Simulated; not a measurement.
# MoS2: Y on a Mo site

Aim: put Y on a Mo site into a supercell of MoS2, relax it, and see where its spin, its levels and any extra charge sit.

Method: DFT PBE, scalar-relativistic, plane waves, PAW.

**1. The system as given**

It takes space group P-6m2 (No. 187, hexagonal). Conventional cell: a = 3.184 Å, b = 3.184 Å, c = 17.335 Å, α = 90.00°, β = 90.00°, γ = 120.00°. Around Mo (site symmetry -6m2) lie 6 S at 2.41 Å. Around S (site symmetry 3m) lie 3 Mo at 2.41 Å.

Structure file:

```cif
data_structure
_symmetry_space_group_name_H-M 'P-6m2'
_symmetry_Int_Tables_number 187
_cell_length_a 3.1841
_cell_length_b 3.1841
_cell_length_c 17.3346
_cell_angle_alpha 90.000
_cell_angle_beta 90.000
_cell_angle_gamma 120.000
_cell_volume 152.20
loop_
_atom_site_label
_atom_site_type_symbol
_atom_site_symmetry_multiplicity
_atom_site_Wyckoff_symbol
_atom_site_fract_x
_atom_site_fract_y
_atom_site_fract_z
_atom_site_occupancy
Mo1 Mo 1 a 0.00000 0.00000 0.00000 1
S1 S 2 h 0.33333 0.66667 0.08949 1
```

The runs take a perfect supercell of 48 atoms; the defect goes to fractional position (0.500, 0.500, 0.000).

**2. The perfect supercell**

Contents of input.yaml:

```yaml
crystal:
  lattice:
    - [6.368252, 11.030136, 0.0]
    - [12.736504, 0.0, 0.0]
    - [1.592063, 2.757534, -17.3346]
  atoms:
    - { symbol: Mo, position: [0.5, 0.5, 0.0] }
    - { symbol: Mo, position: [0.75, 0.5, 0.0] }
    - { symbol: Mo, position: [0.75, 0.25, 0.0] }
    - { symbol: Mo, position: [0.0, 0.0, 0.0] }
    - { symbol: Mo, position: [0.25, 0.0, 0.0] }
    - { symbol: Mo, position: [0.5, 0.0, 0.0] }
    - { symbol: Mo, position: [0.75, 0.0, 0.0] }
    - { symbol: Mo, position: [0.25, 0.75, 0.0] }
    - { symbol: Mo, position: [0.5, 0.75, 0.0] }
    - { symbol: Mo, position: [0.75, 0.75, 0.0] }
    - { symbol: Mo, position: [0.0, 0.5, 0.0] }
    - { symbol: Mo, position: [0.25, 0.5, 0.0] }
    - { symbol: Mo, position: [0.0, 0.25, 0.0] }
    - { symbol: Mo, position: [0.25, 0.25, 0.0] }
    - { symbol: Mo, position: [0.5, 0.25, 0.0] }
    - { symbol: Mo, position: [0.0, 0.75, 0.0] }
    - { symbol: S, position: [0.68904, 0.416667, 0.910506] }
    - { symbol: S, position: [0.93904, 0.416667, 0.910506] }
    - { symbol: S, position: [0.93904, 0.166667, 0.910506] }
    - { symbol: S, position: [0.18904, 0.916667, 0.910506] }
    - { symbol: S, position: [0.43904, 0.916667, 0.910506] }
    - { symbol: S, position: [0.68904, 0.916667, 0.910506] }
    - { symbol: S, position: [0.93904, 0.916667, 0.910506] }
    - { symbol: S, position: [0.43904, 0.666667, 0.910506] }
    - { symbol: S, position: [0.68904, 0.666667, 0.910506] }
    - { symbol: S, position: [0.93904, 0.666667, 0.910506] }
    - { symbol: S, position: [0.18904, 0.416667, 0.910506] }
    - { symbol: S, position: [0.43904, 0.416667, 0.910506] }
    - { symbol: S, position: [0.18904, 0.166667, 0.910506] }
    - { symbol: S, position: [0.43904, 0.166667, 0.910506] }
    - { symbol: S, position: [0.68904, 0.166667, 0.910506] }
    - { symbol: S, position: [0.18904, 0.666667, 0.910506] }
    - { symbol: S, position: [0.894293, 0.416667, 0.089494] }
    - { symbol: S, position: [0.144293, 0.416667, 0.089494] }
    - { symbol: S, position: [0.144293, 0.166667, 0.089494] }
    - { symbol: S, position: [0.394293, 0.916667, 0.089494] }
    - { symbol: S, position: [0.644293, 0.916667, 0.089494] }
    - { symbol: S, position: [0.894293, 0.916667, 0.089494] }
    - { symbol: S, position: [0.144293, 0.916667, 0.089494] }
    - { symbol: S, position: [0.644293, 0.666667, 0.089494] }
    - { symbol: S, position: [0.894293, 0.666667, 0.089494] }
    - { symbol: S, position: [0.144293, 0.666667, 0.089494] }
    - { symbol: S, position: [0.394293, 0.416667, 0.089494] }
    - { symbol: S, position: [0.644293, 0.416667, 0.089494] }
    - { symbol: S, position: [0.394293, 0.166667, 0.089494] }
    - { symbol: S, position: [0.644293, 0.166667, 0.089494] }
    - { symbol: S, position: [0.894293, 0.166667, 0.089494] }
    - { symbol: S, position: [0.394293, 0.666667, 0.089494] }
basis:
  ecutwfc: 420
  fft_grid_basis: typed
kpoints:
  mp_grid: { grid: [1, 1, 1] }
hamiltonian:
  xc: pbe
  pseudopotentials: { kind: paw }
scf:
  occupations: { method: gaussian, width: 0.05 }
output:
  forces: true
  stress: false
  eigenvalues: true
  bader: false
  write_density: true
  volumetric_format: npy
```

The run is started by

```console
dft run input.yaml --threads 4 --pin off --max-ram 10240MiB --backend cpu --events-out ev --progress --plain --runs-dir out
```

Output, shortened:

```text
Warning: RAYON_NUM_THREADS=4 ignored (pool sized by the plan → 4); use --threads N
[...]
Pseudopotentials: kind: paw
Pseudopotential: Mo, paw, valence charge 14, recommended cutoff 420 eV (normal), Mo.paw
Pseudopotential: S, paw, valence charge 6, recommended cutoff 420 eV (normal), S.paw
Functional definition: PBE
[...]
Crystal: 48 atoms, lattice volume = 2435.258 Å³
Basis set: ecut = 420 eV, 47663 PW (Γ), exchange–correlation on 180×180×240 points (8 copies of the dense FFT grid, shifted against one another)
Bands: 256, of which v1, the nominal top of the filled ones, is band 208 counted from 1 (207 counted from 0)
Symmetry: 32 space group operations
[...]
SCF iter   8: F=-108205.917714 eV  HF=-108205.917714 eV  |F-HF|=2.04e-10  |Δ(HF+E_count)|=   6.73e-8  Δρ=5.26e-7  dr2=6.45e-9  ethr=2.40e-11  ⟨swp⟩=11.0  Hψ=1016  notcnv=0
[...]
SCF converged after 8 iterations
Free energy (F): -108205.917714 eV
[...]
E sigma→0 (E₀):  -108205.917714 eV
Fermi energy:    0.869113 eV
[...]
--- Forces (eV/Å), atoms counted from 1 ---
  atom   1  Mo     0.00006235    -0.00003600    -0.00000000
  atom   2  Mo     0.00006235    -0.00003600    -0.00000000
  atom   3  Mo     0.00006235    -0.00003600    -0.00000000
  atom   4  Mo     0.00006235    -0.00003600    -0.00000000
  atom   5  Mo     0.00006235    -0.00003600    -0.00000000
  atom   6  Mo     0.00006235    -0.00003600    -0.00000000
  atom   7  Mo     0.00006235    -0.00003600    -0.00000000
  atom   8  Mo     0.00006235    -0.00003600    -0.00000000
[...]
--- Band table (eV) ---
[...]
```

Run time: 6 s. Hardware: 4 threads of Intel Xeon 6975P-C (Granite Rapids), shared host; peak memory 2.3 GiB.

**3. Relaxing the defect cell**


Contents of input.yaml:

```yaml
crystal:
  lattice:
    - [6.368252, 11.030136, 0.0]
    - [12.736504, 0.0, 0.0]
    - [1.592063, 2.757534, -17.3346]
  atoms:
    - { symbol: "Y", position: [0.5008999363, 0.4970071106, 0.0004968667], spin: 0.5 }
    - { symbol: Mo, position: [0.7491049889, 0.5018658248, 0.0018744316] }
    - { symbol: Mo, position: [0.7496452779, 0.2499435253, -0.0016320026] }
    - { symbol: Mo, position: [0.0, 0.0, 0.0] }
    - { symbol: Mo, position: [0.25, 0.0, 0.0] }
    - { symbol: Mo, position: [0.5, 0.0, 0.0] }
    - { symbol: Mo, position: [0.75, 0.0, 0.0] }
    - { symbol: Mo, position: [0.2508331951, 0.7533583028, -0.001232163] }
    - { symbol: Mo, position: [0.501438282, 0.7523968967, 0.0009892991] }
    - { symbol: Mo, position: [0.75, 0.75, 0.0] }
    - { symbol: Mo, position: [0.0, 0.5, 0.0] }
    - { symbol: Mo, position: [0.2501689873, 0.5031326443, -0.0002593633] }
    - { symbol: Mo, position: [0.0, 0.25, 0.0] }
    - { symbol: Mo, position: [0.25, 0.25, 0.0] }
    - { symbol: Mo, position: [0.5004747517, 0.2456589635, 0.0009264383] }
    - { symbol: Mo, position: [0.0, 0.75, 0.0] }
    - { symbol: S, position: [0.6920624246, 0.4143503125, 0.9088700264], spin: 0.5 }
    - { symbol: S, position: [0.93904, 0.416667, 0.910506] }
    - { symbol: S, position: [0.93904, 0.166667, 0.910506] }
    - { symbol: S, position: [0.18904, 0.916667, 0.910506] }
    - { symbol: S, position: [0.43904, 0.916667, 0.910506] }
    - { symbol: S, position: [0.68904, 0.916667, 0.910506] }
    - { symbol: S, position: [0.93904, 0.916667, 0.910506] }
    - { symbol: S, position: [0.4383252652, 0.6696501127, 0.9083729129], spin: 0.5 }
    - { symbol: S, position: [0.68904, 0.666667, 0.910506] }
    - { symbol: S, position: [0.93904, 0.666667, 0.910506] }
    - { symbol: S, position: [0.18904, 0.416667, 0.910506] }
    - { symbol: S, position: [0.4350805603, 0.4201267006, 0.9090556015], spin: 0.5 }
    - { symbol: S, position: [0.18904, 0.166667, 0.910506] }
    - { symbol: S, position: [0.43904, 0.166667, 0.910506] }
    - { symbol: S, position: [0.68904, 0.166667, 0.910506] }
    - { symbol: S, position: [0.18904, 0.666667, 0.910506] }
    - { symbol: S, position: [0.894293, 0.416667, 0.089494] }
    - { symbol: S, position: [0.144293, 0.416667, 0.089494] }
    - { symbol: S, position: [0.144293, 0.166667, 0.089494] }
    - { symbol: S, position: [0.394293, 0.916667, 0.089494] }
    - { symbol: S, position: [0.644293, 0.916667, 0.089494] }
    - { symbol: S, position: [0.894293, 0.916667, 0.089494] }
    - { symbol: S, position: [0.144293, 0.916667, 0.089494] }
    - { symbol: S, position: [0.644293, 0.666667, 0.089494] }
    - { symbol: S, position: [0.894293, 0.666667, 0.089494] }
    - { symbol: S, position: [0.144293, 0.666667, 0.089494] }
    - { symbol: S, position: [0.3981428856, 0.4151665146, 0.0872850843], spin: 0.5 }
    - { symbol: S, position: [0.6440112631, 0.4160230761, 0.0895175325], spin: 0.5 }
    - { symbol: S, position: [0.394293, 0.166667, 0.089494] }
    - { symbol: S, position: [0.644293, 0.166667, 0.089494] }
    - { symbol: S, position: [0.894293, 0.166667, 0.089494] }
    - { symbol: S, position: [0.3912895061, 0.6685712851, 0.091072423], spin: 0.5 }
magnetization:
  spin_polarized: true
basis:
  ecutwfc: 420
  fft_grid_basis: typed
kpoints:
  mp_grid: { grid: [1, 1, 1] }
hamiltonian:
  xc: pbe
  pseudopotentials: { kind: paw }
scf:
  occupations: { method: gaussian, width: 0.05 }
output:
  forces: true
  stress: false
  eigenvalues: false
  bader: false
  write_density: false
  volumetric_format: npy
  populations: true
relax:
  adjacent_minimum: "off"
  max_steps: 30
  f_tol: 0.05
```

The run is started by

```console
dft run input.yaml --threads 4 --pin off --max-ram 10240MiB --backend cpu --events-out ev --progress --plain --runs-dir out
```

Output:

```text
settings of this run that can trade accuracy for cost: output.eigenvalues: false. Do not mix this run's numbers with those of runs without the same settings; the input reference describes each key
Warning: RAYON_NUM_THREADS=4 ignored (pool sized by the plan → 4); use --threads N
Engine: dft, x86_64-unknown-linux-gnu
[... 1 set-up line as earlier in the session ...]
Pseudopotential: Y, paw, valence charge 11, recommended cutoff 420 eV (normal), Y.paw
[... 3 set-up lines as earlier in the session ...]
  parameter kappa = 0.804
  parameter beta = 0.06672455060314922
  exchange = pbe_x(kappa = kappa, mu = beta*pi^2/3)
  correlation = pbe_c(beta = beta)
Crystal: 48 atoms, lattice volume = 2435.258 Å³
Basis set: ecut = 420 eV, 47663 PW (Γ), exchange–correlation on 180×180×240 points (8 copies of the dense FFT grid, shifted against one another)
Bands: 257, of which v1, the nominal top of the filled ones, is band 207 counted from 1 (206 counted from 0)
Symmetry: 1 space group operations
Space group: P1 (ITA 1), of the structure as read, at distance tolerance 1.3e-4 Å
Magnetic group: BNS 1.1 (UNI 1), of the structure as read, at distance tolerance 1.3e-4 Å
k-points: 1
Non-local potential: Y, projectors of the file, l = 0: 3, l = 1: 2, l = 2: 2, l = 3: 1
Non-local potential: Mo, projectors of the file, l = 0: 3, l = 1: 2, l = 2: 2, l = 3: 1
Non-local potential: S, projectors of the file, l = 0: 2, l = 1: 2, l = 2: 2
PAW form: soft (Blöchl's): semilocal exchange-correlation on the pseudo side does not see the compensation charge
PAW one-centre angular grid: Y, 590 points (default); XC on 64 Gauss nodes
PAW one-centre angular grid: Mo, 590 points (default); XC on 64 Gauss nodes
PAW one-centre angular grid: S, 110 points (default); XC on 64 Gauss nodes
Initial density: superposition of atomic densities (neutral atoms: chi_scale 0, normalization atom)
Starting moments: Σ|m| = 3.5 μB on 7 of 48 sites
Initial wavefunctions: pseudopotential atomic-orbital guess
Functional: x = pbe(κ = 0.804, μ = 0.2195149727645171), c = pbe(β = 0.06672455060314922)
SCF iter   1: F=—  HF=-107110.232868 eV  |F-HF|=—  |Δ(HF+E_count)|=         —  Δρ=2.64e-2 (↑2.55e-2 ↓2.64e-2)  dr2=1.08e2  dr2_m=1.78e-1  M=1.000 μB ∫|m|=1.393 μB  β_m=0.30  ethr=3.10e-3  ⟨swp⟩=8.0  Hψ=2473  notcnv=0
Mixer restart at iter 1: flushing history
preconditioner: auto → Resta (q_TF=auto, 2.030 Å⁻¹)  ε∞=3.2  [insulator: Δε(μ)=0.072 eV  Ē_g=8.559 eV  σ=0.050 eV  W_gap=0.69  n_scr=342 (ndim 8)  ℏωp=12.7 eV  f_vac=0.607  D(μ)=13.59/eV (n_scr^D=42)  ε∞_Penn≈3.2  vacuum switching on, ρ_ref=5.3e-3 e/Å³]
spin=Collinear: Resta preconditioning applied to the charge; magnetization (m = ρ↑ − ρ↓) channel mixes plain (no charge-response kernel on spin).
SCF iter   2: F=—  HF=-107096.170519 eV  |F-HF|=—  |Δ(HF+E_count)|=    1.41e1  Δρ=1.02e-2 (↑9.68e-3 ↓1.02e-2)  dr2=1.30e1  dr2_m=9.25e-2  M=1.000 μB ∫|m|=1.375 μB  β_m=0.33  ethr=3.10e-3  ⟨swp⟩=3.0  Hψ=1000  notcnv=0  defer=87
SCF iter   3: F=—  HF=-107095.033708 eV  |F-HF|=—  |Δ(HF+E_count)|=    1.14e0  Δρ=6.71e-3 (↑6.31e-3 ↓6.71e-3)  dr2=4.88e0  dr2_m=4.85e-2  M=1.000 μB ∫|m|=1.327 μB  β_m=0.49  ethr=3.10e-3  ⟨swp⟩=4.0  Hψ=832  notcnv=0  defer=90
SCF iter   4: F=—  HF=-107095.547659 eV  |F-HF|=—  |Δ(HF+E_count)|=   5.14e-1  Δρ=5.32e-3 (↑4.78e-3 ↓5.32e-3)  dr2=7.38e0  dr2_m=2.08e-2  M=0.995 μB ∫|m|=1.193 μB  β_m=0.40  ethr=1.18e-3  ⟨swp⟩=5.0  Hψ=759  notcnv=0  defer=90
SCF iter   5: F=—  HF=-107095.095238 eV  |F-HF|=—  |Δ(HF+E_count)|=   4.52e-1  Δρ=1.70e-3 (↑1.55e-3 ↓1.70e-3)  dr2=2.64e-1  dr2_m=7.50e-3  M=0.997 μB ∫|m|=1.201 μB  β_m=0.57  ethr=1.18e-3  ⟨swp⟩=4.0  Hψ=636  notcnv=0  defer=83
SCF iter   6: F=—  HF=-107095.198468 eV  |F-HF|=—  |Δ(HF+E_count)|=         —  Δρ=2.13e-3 (↑1.82e-3 ↓2.13e-3)  dr2=1.45e0  dr2_m=6.19e-3  M=0.976 μB ∫|m|=1.179 μB  β_m=0.57  ethr=6.40e-5  ⟨swp⟩=7.5  Hψ=885  notcnv=0  defer=83
[... 119 lines left out ...]
    - { symbol: S, position: [0.9448621439027515, 0.16321992688956544, 0.9091252384252743] }
    - { symbol: S, position: [0.18563826037105852, 0.9226462716393898, 0.9089676567736977] }
    - { symbol: S, position: [0.4381243645194999, 0.921188342563989, 0.9095673348119356] }
    - { symbol: S, position: [0.6900005324336635, 0.9168626941424967, 0.9098593753233615] }
    - { symbol: S, position: [0.9392957499614083, 0.916452622654297, 0.9094565766018129] }
    - { symbol: S, position: [0.4298049935804914, 0.6869740665018493, 0.9074118205700942] }
    - { symbol: S, position: [0.6891504676348927, 0.6668170904694474, 0.9103126261042265] }
    - { symbol: S, position: [0.9395218839746641, 0.6674395492463002, 0.9098126417296472] }
    - { symbol: S, position: [0.1852612825068008, 0.41467229415741336, 0.9087182087199774] }
    - { symbol: S, position: [0.42892545254957615, 0.4058033477363859, 0.9073150288428753] }
    - { symbol: S, position: [0.18941349295106344, 0.166764721816093, 0.9083875594193022] }
    - { symbol: S, position: [0.43742947371381136, 0.16280655391504562, 0.9088381254932418] }
    - { symbol: S, position: [0.6879350176351485, 0.16883079441469928, 0.9109510775667115] }
    - { symbol: S, position: [0.19150661292386417, 0.6655249725960735, 0.9111332341033298] }
    - { symbol: S, position: [0.8983971812921027, 0.41569889859054043, 0.09026948324535379] }
    - { symbol: S, position: [0.13979738307460993, 0.41472344727973753, 0.0910589928875818] }
    - { symbol: S, position: [0.1436907754422114, 0.16675977342908704, 0.09147121545842221] }
    - { symbol: S, position: [0.39296623590222346, 0.9212975121612289, 0.09026090107673834] }
    - { symbol: S, position: [0.6449614748358903, 0.9169762639117881, 0.08991702495863407] }
    - { symbol: S, position: [0.8940658611081619, 0.9164681612095319, 0.09029049044452847] }
    - { symbol: S, position: [0.14014699044950032, 0.9226091323989895, 0.09081175699573314] }
    - { symbol: S, position: [0.644341812841993, 0.6668655283444274, 0.089601391874951] }
    - { symbol: S, position: [0.8945235140349959, 0.6674951069598742, 0.0900198296835323] }
    - { symbol: S, position: [0.14719740439366244, 0.6654998503471607, 0.08853489481847147] }
    - { symbol: S, position: [0.38245469362555046, 0.4058055087125222, 0.0924641010151395] }
    - { symbol: S, position: [0.6634410242361221, 0.40683691337656436, 0.09240527426130223] }
    - { symbol: S, position: [0.3919885534655897, 0.16283848851502794, 0.09090292173701427] }
    - { symbol: S, position: [0.6434495307694449, 0.16891051940816026, 0.08872037316549675] }
    - { symbol: S, position: [0.8993684636448843, 0.16319501564678163, 0.09066123857628984] }
    - { symbol: S, position: [0.38338713560448895, 0.6871896570857724, 0.09250494753099492] }
--- Löwdin populations: 48 sites ---
  site symbol       q [e]    m [muB]
     0      Y     10.7155     0.1092
     1     Mo     13.6483    -0.0798
     2     Mo     13.6334     0.1698
     3     Mo     13.6851    -0.0056
     4     Mo     13.6732     0.0093
     5     Mo     13.6844     0.0083
     6     Mo     13.6617     0.0037
     7     Mo     13.6292     0.2034
     8     Mo     13.6463    -0.0666
     9     Mo     13.6657    -0.0046
    10     Mo     13.6846     0.0073
    11     Mo     13.6164     0.2759
    12     Mo     13.6723     0.0131
    13     Mo     13.6786    -0.0156
    14     Mo     13.6189     0.2558
    15     Mo     13.6609     0.0067
    16      S      6.1236     0.0140
    17      S      6.0412    -0.0027
    18      S      6.0391     0.0010
    19      S      6.0376     0.0022
    20      S      6.0400    -0.0012
    21      S      6.0704     0.0051
    22      S      6.0712     0.0046
    23      S      6.1267     0.0078
    24      S      6.0707     0.0059
    25      S      6.0701     0.0051
    26      S      6.0314     0.0089
    27      S      6.1391    -0.0141
    28      S      6.0529    -0.0015
    29      S      6.0318     0.0093
    30      S      6.0810     0.0011
    31      S      6.0830     0.0009
    32      S      6.0414    -0.0027
    33      S      6.0314     0.0089
    34      S      6.0531    -0.0015
    35      S      6.0400    -0.0012
    36      S      6.0703     0.0051
    37      S      6.0711     0.0046
    38      S      6.0376     0.0022
    39      S      6.0710     0.0059
    40      S      6.0702     0.0052
    41      S      6.0826     0.0009
    42      S      6.1390    -0.0144
    43      S      6.1237     0.0133
    44      S      6.0316     0.0093
    45      S      6.0807     0.0010
    46      S      6.0391     0.0010
    47      S      6.1269     0.0071
  spilling = 0.007763 (of n_electrons = 413.000000)
settings of this run that can trade accuracy for cost: output.eigenvalues: false. Do not mix this run's numbers with those of runs without the same settings; the input reference describes each key
```

Run time: 2.2 min. Hardware: 4 threads of Intel Xeon 6975P-C (Granite Rapids), shared host; peak memory 3.8 GiB.

| step | energy from step 1 (eV) | largest force component (eV/Å) |
| --- | --- | --- |
| 1 | 0.000 | 2.540 |
| 2 | -1.811 | 0.393 |
| 3 | -1.727 | 0.670 |
| 4 | -1.931 | 0.071 |
| 5 | -1.934 | 0.025 |

(Part 1 of 3 ends here.)
